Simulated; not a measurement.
# RuRh: relaxation of cell and atoms with B3LYP

The system is RuRh.

```
Rh Ru
1.0
     2.70942    0.00000    0.00000
    -1.35471    2.34642    0.00000
     0.00000    0.00000    4.29837
Rh Ru
1 1
Direct
  0.66667 0.33333 0.00000
  0.00000 0.00000 0.50000
```

The cell comes from a database or a generator and needn't be the stable form of this composition.

- Program: an electronic-structure code
- Task: relaxation of cell and atoms
- Functional: B3LYP
- Potentials or basis: built-in PAW
- Cutoff: 420 eV (not typed: the program's choice for these potentials)
- k mesh: 6 × 6 × 3
- Occupations: fermi-dirac, width 0.05 eV
- Spin: no spin polarisation

```json
{"Relaxed volume": "13.98 Å³/atom", "Relaxed cell": "a = 2.735 Å, b = 2.735 Å, c = 4.317 Å, α = 90.00°, β = 90.00°, γ = 120.00°", "Space group after relaxing (to 0.05 Å)": "P-6m2 (No. 187)", "Energy gained by relaxing": "7.1 meV/atom", "Ionic steps": "5", "Pressure after relaxing": "0.0 GPa", "Band gap on the k mesh": "none (metal or under the smearing width)"}
```

The path:
```csv
step,energy change (eV),largest force (eV/Å),volume (Å³)
1,0.0000,0.0000,27.33
2,-0.0006,0.0000,28.62
3,-0.0139,0.0000,28.00
4,-0.0140,0.0000,27.97
5,-0.0143,0.0000,27.97
```

Final structure:
```
CELL_PARAMETERS angstrom
2.73510 0.00000 0.00000
-1.36755 2.36867 0.00000
0.00000 0.00000 4.31731
ATOMIC_POSITIONS crystal
Rh 0.66667 0.33333 0.00000
Ru 0.00000 0.00000 0.50000
```

Levels at points of the mesh, in eV from the Fermi level:
```tsv
k point	band 14	band 15	band 16	band 17	band 18	band 19
(0.00, 0.00, 0.00)	-2.92	-2.92	-2.68	-2.68	0.99	0.99
(0.00, -0.50, 0.00)	-2.65	-2.23	0.53	1.55	1.91	4.09
```

Wall time 59 s on 1 × NVIDIA H100 80GB HBM3 with 2 threads of AMD EPYC 7R13 Processor (Zen 3), on a shared host, peak memory 1.8 GiB.

Caveat: the k mesh is coarse (spacing up to 0.49 Å⁻¹), so the values aren't converged, least of all with exact exchange; the plane-wave basis is chosen anew once the cell has moved, so the energies of steps on either side of that aren't comparable; the PAW data sets come from PBE, with cores solved anew for the run's functional, which leaves a small shift of forces and pressure.
